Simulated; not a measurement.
# BGe2H (singlet): geometry optimisation

Where does this start of BGe2H (singlet) end when it is relaxed?

Method: RKS PBE0/def2-TZVP; program: unnamed code, Gaussian basis.

## Step 1: The system as given

4 atoms, charge 0, spin multiplicity 1.

Atoms are counted from 1 here; the program's logs count them from 0.

Bond lengths: Ge1–B2 1.918 Å, B2–Ge3 1.918 Å, B2–H4 1.172 Å. Angles: Ge1–B2–Ge3 100.1°, Ge1–B2–H4 130.0°, Ge3–B2–H4 130.0°.

Coordinates:

```xyz
4
BGe2H
Ge   -1.4704   -0.0970   -0.0014
B     0.0024    1.1321    0.0119
Ge    1.4699   -0.1034   -0.0007
H     0.0050    2.3038    0.0241
```

The start was built by rule and, where that kept it together, relaxed with GFN2-xTB. Sticks and bond lists go by distance. No spin-orbit coupling is included. 

## Step 2: The run

in.yaml reads:

```yaml
crystal:
  periodic: [false, false, false]
  atoms:
    - {symbol: Ge, position_ang: [-1.470371, -0.097049, -0.001391]}
    - {symbol: B, position_ang: [0.002447, 1.132129, 0.011861]}
    - {symbol: Ge, position_ang: [1.469938, -0.103413, -0.000709]}
    - {symbol: H, position_ang: [0.004980, 2.303819, 0.024136]}
basis:
  gaussian: {orbitals: def2-TZVP}
hamiltonian: {xc: pbe0}
relax: {f_tol: 0.004, max_steps: 80}
```

Run with:

```console
> dft run in.yaml --threads 1 --pin off --events-out ev --progress --plain --max-ram 2176MiB
```

Output, shortened:

```text
Functional definition: PBE0
  name "PBE0"
  cite "Adamo & Barone, J. Chem. Phys. 110, 6158 (1999) doi:10.1063/1.478522"
  cite "Perdew, Burke & Ernzerhof, Phys. Rev. Lett. 77, 3865 (1996) doi:10.1103/PhysRevLett.77.3865"
  parent pbe
[...]
1015 factors; their error is unknown
[...]
mean field -113711.28102672 eV, -4178.8125014575 hartree, gradient 1.4e-5 eV, S^2 0.000000; 0 other end points of the search recorded, 0 dependent functions left out
[...]
reference -113711.28104958 eV, -4178.8125022976 hartree; 35, 35 occupied and 98, 98 virtual orbitals, 1015 factors
relax step   1: F+E_penalty+E_count = -113711.28102672 eV  Δ(F+E_penalty+E_count) = +0.000e0 eV  max|allowed force component| = 6.494e-1 eV/Å  Δτ_max = 0.0000 Å  (34 SCF iters, accepted)
[...]
relax step   5: F+E_penalty+E_count = -113711.33264904 eV  Δ(F+E_penalty+E_count) = -8.647e-5 eV  max|allowed force component| = 1.084e-2 eV/Å  Δτ_max = 0.0023 Å  (35 SCF iters, accepted)
[...]
relax step   6: F+E_penalty+E_count = -113711.33265251 eV  Δ(F+E_penalty+E_count) = -3.473e-6 eV  max|allowed force component| = 1.811e-3 eV/Å  Δτ_max = 0.0009 Å  (24 SCF iters, accepted)
1015 factors; their error is unknown
[...]
mean field -113711.33265251 eV, -4178.8143986702 hartree, gradient 3.8e-5 eV, S^2 0.000000; 1 other end points of the search recorded, 0 dependent functions left out
[...]
reference -113711.33267545 eV, -4178.8143995134 hartree; 35, 35 occupied and 98, 98 virtual orbitals, 1015 factors
Total energy: -113711.33267545 eV, -4178.8143995134 hartree
Atom 0 at    -1.580880    -0.042119    -0.000844 Å, force    -0.000000    -0.000035    -0.000000 eV/Å
Atom 1 at     0.002297     1.062892     0.011136 Å, force    -0.000004    -0.001742    -0.000018 eV/Å
Atom 2 at     1.580684    -0.048961    -0.000110 Å, force     0.000000    -0.000035    -0.000000 eV/Å
Atom 3 at     0.004893     2.263674     0.023715 Å, force     0.000004     0.001811     0.000019 eV/Å
Dipole moment:    -0.000129    -0.059660    -0.000625 e Å
```

Wall time 16 s (1 thread of AMD EPYC 9R45, shared host); peak memory 0.31 GiB.

Along the way:

```
step  energy from step 1 (eV)  largest force component (eV/Å)
   1                   0.0000                          0.6494
   2                  -0.0424                          0.3324
   3                  -0.0507                          0.1271
   4                  -0.0515                          0.0389
   5                  -0.0516                          0.0108
   6                  -0.0516                          0.0018
```

Distances of close pairs at the start and the end, largest changes first:

```
  bond  before (Å)  after (Å)  change (Å)
 B2–H4       1.172      1.201      +0.029
B2–Ge3       1.918      1.931      +0.012
Ge1–B2       1.918      1.931      +0.012
```

Mulliken charges at the end point, from the report:

```
atom  value (e)
 Ge1       0.05
  B2      -0.16
 Ge3       0.05
  H4       0.06
```

At the end: Bond lengths: Ge1–B2 1.931 Å, B2–Ge3 1.931 Å, B2–H4 1.201 Å. Angles: Ge1–B2–Ge3 109.9°, Ge1–B2–H4 125.0°, Ge3–B2–H4 125.0°.

## Step 3: Summary of results

| quantity | value |
| --- | --- |
| steps | 6 |
| energy gained | 0.052 eV |
| shift from the start (rms) | 0.096 Å |
| total energy | -113711.3327 eV |
| dipole moment | 0.29 D |

The bonds of the start are those of the end. B2–H4 went from 1.172 to 1.201 Å. No vibrations were run, so this is a stationary point, not a proven minimum, and this spin need not be the ground state's.
